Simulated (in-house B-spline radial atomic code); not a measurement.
# Th⁵⁰⁺: excited configurations

How much energy does it take to promote electrons of Th⁵⁰⁺ to other shells? Each configuration is solved by itself and compared with the reference.

Program: in-house B-spline radial atomic code version 1. Level of theory: Dirac-Hartree-Fock, average of configuration, Fermi nucleus, basis-set limit. These are calculated values, not measurements, unless marked.

## Step 1: The atom as given

```
element       : thorium (Z = 90)
charge        : +50
electrons     : 40
configuration : [Kr] 4d4
Hamiltonian   : Dirac-Coulomb
nucleus       : Fermi, rms radius 5.785 fm
```

Outer shells as boxes (Hund's rule):

[Kr] 4d4
```
[Kr] core
4d [↑ ][↑ ][↑ ][↑ ][  ]
```

The boxes draw the filling by Hund's rule, which heavy ions in jj coupling don't follow; these runs average over all states of the configuration.

Settings, as recorded:

```ini
Z = 90
electrons = 40.0
configuration = [Kr] 4d4
hamiltonian = dirac
method = hf
spin_polarised = False
nucleus = fermi
rms_radius = 5.7848
mass_number = 232
atomic_mass = 232.038053606
speed_of_light = 137.035999084
```

From the earlier run of the reference: total energy -24720.344121 hartree. Levels, eight at most:

```tsv
orbital	occupation	energy (eV)	<r> (bohr)
3p3/2	4	-6550.28	0.1581
3d3/2	4	-6011.36	0.1367
3d5/2	6	-5844.09	0.1417
4s1/2	2	-3523.94	0.3057
4p1/2	2	-3361.90	0.3014
4p3/2	4	-3099.38	0.3265
4d3/2	1.6	-2867.33	0.3139
4d5/2	2.4	-2814.13	0.3209
```

## Step 2: [Kr] 4d3 8g1

Settings: those of step 1 with these lines changed.

```diff
@@ -2,3 +2,3 @@
 electrons = 40.0
-configuration = [Kr] 4d4
+configuration = [Kr] 4d3 8g1
 hamiltonian = dirac
```

From the run's result record (rounded, not every field):

```text
{
  "status": "converged",
  "iterations": 8,
  "energy [hartree]": {"total": -24636.9858433, "kinetic": 30153.0026717, "nuclear": -59351.8329206, "coulomb": 4901.55547317, "exact_exchange": -339.711067609},
  "breit [hartree]": {"gaunt": 37.6098, "retardation": -3.899436, "frequency_dependence": -0.9064495},
  "qed [hartree]": {"self_energy": 30.84882, "uehling": -7.436843, "wichmann_kroll": 0.3860226},
  "recoil [hartree]": 0.03525784,
  "total_with_corrections [hartree]": -24580.3486669,
  "orbitals [hartree, bohr; first row names the columns]": [
    ["name", "occ", "eps", "<r>"],
    ["1s1/2", 2.0, -4154.9712, 0.014104],
    ["2s1/2", 2.0, -854.78701, 0.058403],
    ["2p1/2", 2.0, -826.25304, 0.047489],
    ["2p3/2", 4.0, -699.80998, 0.057374],
    ["3s1/2", 2.0, -285.96226, 0.15011],
    ["3p1/2", 2.0, -273.30426, 0.14117],
    ["3p3/2", 4.0, -243.17831, 0.15792],
    ["3d3/2", 4.0, -223.44438, 0.1365],
    ["3d5/2", 6.0, -217.27832, 0.1415],
    ["4s1/2", 2.0, -131.36243, 0.30468],
    ["4p1/2", 2.0, -125.39067, 0.30031],
    ["4p3/2", 4.0, -115.65772, 0.32517],
    ["4d3/2", 1.2, -107.26917, 0.31224],
    ["4d5/2", 1.8, -105.2921, 0.31917],
    ["8g7/2", 0.44444, -20.813557, 1.6378],
    ["8g9/2", 0.55556, -20.788036, 1.6403]
  ],
  "sum_r [bohr^k]": {"-1": 659.5887, "1": 8.177735, "2": 4.748995},
  "energy_minus_base [hartree]": 83.3582776,
  "energy_minus_base_with_corrections [hartree]": 83.288667
}
```

Run time: 0.87 s. Hardware: 1 thread, shared host.

energy_minus_base is the energy less that of the reference run.

## Step 3: [Kr] 4d3 4f1

Settings: those of step 2 with these lines changed.

```diff
@@ -2,3 +2,3 @@
 electrons = 40.0
-configuration = [Kr] 4d3 8g1
+configuration = [Kr] 4d3 4f1
 hamiltonian = dirac
```

Main fields:

```text
{
  "status": "converged",
  "iterations": 8,
  "energy [hartree]": {"total": -24709.2980019, "kinetic": 30223.5930239, "nuclear": -59591.8706669, "coulomb": 5000.47923996, "exact_exchange": -341.499598846},
  "breit [hartree]": {"gaunt": 37.63475, "retardation": -3.90651, "frequency_dependence": -0.9056277},
  "qed [hartree]": {"self_energy": 30.84228, "uehling": -7.435714, "wichmann_kroll": 0.3859639},
  "recoil [hartree]": 0.03523329,
  "total_with_corrections [hartree]": -24652.6476215,
  "orbitals [hartree, bohr; first row names the columns]": [
    ["name", "occ", "eps", "<r>"],
    ["1s1/2", 2.0, -4152.2754, 0.014104],
    ["2s1/2", 2.0, -852.02594, 0.058401],
    ["2p1/2", 2.0, -823.50532, 0.047488],
    ["2p3/2", 4.0, -697.05025, 0.057373],
    ["3s1/2", 2.0, -283.28799, 0.15022],
    ["3p1/2", 2.0, -270.61888, 0.14127],
    ["3p3/2", 4.0, -240.54185, 0.15808],
    ["3d3/2", 4.0, -220.76651, 0.13665],
    ["3d5/2", 6.0, -214.61018, 0.14167],
    ["4s1/2", 2.0, -129.32782, 0.30588],
    ["4p1/2", 2.0, -123.34888, 0.30162],
    ["4p3/2", 4.0, -113.72246, 0.32677],
    ["4d3/2", 1.2, -105.30003, 0.31409],
    ["4d5/2", 1.8, -103.35022, 0.32112],
    ["4f5/2", 0.42857, -93.487695, 0.29052],
    ["4f7/2", 0.57143, -92.917908, 0.29351]
  ],
  "sum_r [bohr^k]": {"-1": 662.2557, "1": 6.850591, "2": 1.817354},
  "energy_minus_base [hartree]": 11.046119,
  "energy_minus_base_with_corrections [hartree]": 10.9897124
}
```

Wall time 0.76 s (1 thread, shared host).

## Step 4: Run with [Ar] 3d9 4s2 4p6 4d4 6s1

Settings: those of step 3 with these lines changed.

```diff
@@ -2,3 +2,3 @@
 electrons = 40.0
-configuration = [Kr] 4d3 4f1
+configuration = [Ar] 3d9 4s2 4p6 4d4 6s1
 hamiltonian = dirac
```

Main fields:

```text
{
  "status": "converged",
  "iterations": 8,
  "energy [hartree]": {"total": -24551.2652119, "kinetic": 30077.0869258, "nuclear": -59139.2912371, "coulomb": 4843.06541882, "exact_exchange": -332.126319389},
  "breit [hartree]": {"gaunt": 37.43459, "retardation": -3.88308, "frequency_dependence": -0.9061879},
  "qed [hartree]": {"self_energy": 30.89377, "uehling": -7.447665, "wichmann_kroll": 0.3865623},
  "recoil [hartree]": 0.03529171,
  "total_with_corrections [hartree]": -24494.7519304,
  "orbitals [hartree, bohr; first row names the columns]": [
    ["name", "occ", "eps", "<r>"],
    ["1s1/2", 2.0, -4157.5349, 0.014105],
    ["2s1/2", 2.0, -857.32882, 0.058383],
    ["2p1/2", 2.0, -828.81227, 0.047474],
    ["2p3/2", 4.0, -702.31896, 0.057344],
    ["3s1/2", 2.0, -287.29077, 0.14972],
    ["3p1/2", 2.0, -274.67556, 0.14076],
    ["3p3/2", 4.0, -244.35093, 0.15741],
    ["3d3/2", 3.6, -225.12898, 0.13583],
    ["3d5/2", 5.4, -218.90699, 0.14078],
    ["4s1/2", 2.0, -131.53844, 0.30341],
    ["4p1/2", 2.0, -125.61078, 0.29894],
    ["4p3/2", 4.0, -115.77183, 0.32372],
    ["4d3/2", 1.6, -107.34984, 0.31059],
    ["4d5/2", 2.4, -105.34436, 0.31754],
    ["6s1/2", 1.0, -47.827884, 0.80353]
  ],
  "sum_r [bohr^k]": {"-1": 657.2273, "1": 7.491304, "2": 2.503776},
  "energy_minus_base [hartree]": 169.078909,
  "energy_minus_base_with_corrections [hartree]": 168.885404
}
```

Run time: 0.64 s. Hardware: 1 thread, shared host.

## Step 5: Run with [Ar] 3d10 4s2 4p5 4d4 5s1

Settings: those of step 4 with these lines changed.

```diff
@@ -2,3 +2,3 @@
 electrons = 40.0
-configuration = [Ar] 3d9 4s2 4p6 4d4 6s1
+configuration = [Ar] 3d10 4s2 4p5 4d4 5s1
 hamiltonian = dirac
```

Main fields:

```text
{
  "status": "converged",
  "iterations": 8,
  "energy [hartree]": {"total": -24676.5943733, "kinetic": 30194.7335449, "nuclear": -59486.484162, "coulomb": 4953.24916988, "exact_exchange": -338.092926031},
  "breit [hartree]": {"gaunt": 37.58072, "retardation": -3.896048, "frequency_dependence": -0.8979274},
  "qed [hartree]": {"self_energy": 30.88892, "uehling": -7.449451, "wichmann_kroll": 0.3866058},
  "recoil [hartree]": 0.03529718,
  "total_with_corrections [hartree]": -24619.9462579,
  "orbitals [hartree, bohr; first row names the columns]": [
    ["name", "occ", "eps", "<r>"],
    ["1s1/2", 2.0, -4153.5862, 0.014104],
    ["2s1/2", 2.0, -853.28325, 0.058401],
    ["2p1/2", 2.0, -824.72636, 0.047493],
    ["2p3/2", 4.0, -698.27711, 0.057381],
    ["3s1/2", 2.0, -284.58486, 0.15015],
    ["3p1/2", 2.0, -271.86648, 0.14136],
    ["3p3/2", 4.0, -241.77236, 0.15819],
    ["3d3/2", 4.0, -222.03728, 0.13657],
    ["3d5/2", 6.0, -215.88018, 0.14157],
    ["4s1/2", 2.0, -130.06211, 0.30494],
    ["4p1/2", 1.6667, -124.26101, 0.30052],
    ["4p3/2", 3.3333, -114.56885, 0.32549],
    ["4d3/2", 1.6, -105.99529, 0.31287],
    ["4d5/2", 2.4, -104.0291, 0.31981],
    ["5s1/2", 1.0, -73.331339, 0.52601]
  ],
  "sum_r [bohr^k]": {"-1": 661.085, "1": 7.070876, "2": 2.022133},
  "energy_minus_base [hartree]": 43.7497476,
  "energy_minus_base_with_corrections [hartree]": 43.6910761
}
```

It took 0.64 s on 1 thread, shared host.

## Step 6: [Kr] 4d3 5s1

Settings: those of step 5 with these lines changed.

```diff
@@ -2,3 +2,3 @@
 electrons = 40.0
-configuration = [Ar] 3d10 4s2 4p5 4d4 5s1
+configuration = [Kr] 4d3 5s1
 hamiltonian = dirac
```

Main fields:

```text
{
  "status": "converged",
  "iterations": 8,
  "energy [hartree]": {"total": -24689.5233876, "kinetic": 30219.9147279, "nuclear": -59524.4130615, "coulomb": 4955.50030701, "exact_exchange": -340.525360961},
  "breit [hartree]": {"gaunt": 37.67913, "retardation": -3.908983, "frequency_dependence": -0.9052131},
  "qed [hartree]": {"self_energy": 30.90896, "uehling": -7.45142, "wichmann_kroll": 0.3867379},
  "recoil [hartree]": 0.03531254,
  "total_with_corrections [hartree]": -24632.7788612,
  "orbitals [hartree, bohr; first row names the columns]": [
    ["name", "occ", "eps", "<r>"],
    ["1s1/2", 2.0, -4153.2942, 0.014104],
    ["2s1/2", 2.0, -853.27829, 0.058404],
    ["2p1/2", 2.0, -824.69345, 0.047494],
    ["2p3/2", 4.0, -698.27684, 0.05738],
    ["3s1/2", 2.0, -284.62023, 0.15014],
    ["3p1/2", 2.0, -271.92151, 0.14121],
    ["3p3/2", 4.0, -241.81944, 0.15798],
    ["3d3/2", 4.0, -222.05, 0.13656],
    ["3d5/2", 6.0, -215.89135, 0.14156],
    ["4s1/2", 2.0, -130.2342, 0.30491],
    ["4p1/2", 2.0, -124.21246, 0.30065],
    ["4p3/2", 4.0, -114.50788, 0.32571],
    ["4d3/2", 1.2, -106.09193, 0.3128],
    ["4d5/2", 1.8, -104.12317, 0.31978],
    ["5s1/2", 1.0, -73.343033, 0.52595]
  ],
  "sum_r [bohr^k]": {"-1": 661.5065, "1": 7.070667, "2": 2.021075},
  "energy_minus_base [hartree]": 30.8207333,
  "energy_minus_base_with_corrections [hartree]": 30.8584727
}
```

It took 0.59 s on 1 thread, shared host.

## Step 7: The excitation energies

| net move | configuration | energy above the reference (eV) | with Breit, QED, recoil (eV) | largest <r> (bohr) |
| --- | --- | --- | --- | --- |
| 4d → 4f | [Kr] 4d3 4f1 | 300.58 | 299.05 | 0.327 |
| 4d → 5s | [Kr] 4d3 5s1 | 838.67 | 839.70 | 0.526 |
| 4p → 5s | [Ar] 3d10 4s2 4p5 4d4 5s1 | 1190.49 | 1188.89 | 0.526 |
| 4d → 8g | [Kr] 4d3 8g1 | 2268.29 | 2266.40 | 1.64 |
| 3d → 6s | [Ar] 3d9 4s2 4p6 4d4 6s1 | 4600.87 | 4595.61 | 0.804 |

Quantum defects of the promoted electron, δ = n − ζ/√(−2ε) with ζ = 51 and ε its orbital energy in hartree:

| promotion | δ |
| --- | --- |
| 4d → 5s | 0.789 |
| 4p → 5s | 0.789 |
| 4d → 8g | 0.093 |
| 3d → 6s | 0.785 |

**Reading.** The lowest of them is 4d → 4f at 300.58 eV and the highest 3d → 6s at 4600.87 eV. Koopmans' estimate of the ionisation threshold is 2814.13 eV; 1 configuration exceeds it by over 2 % and could autoionise. Of those tabulated, the defect is largest for 5s (0.79) and least for 8g (0.09); at this charge much of the defect is relativistic. Two partly filled shells share a symmetry and can mix in the average, which may lower the energy, for: 3d → 6s. These are averages over configurations, without correlation, not spectroscopic levels.
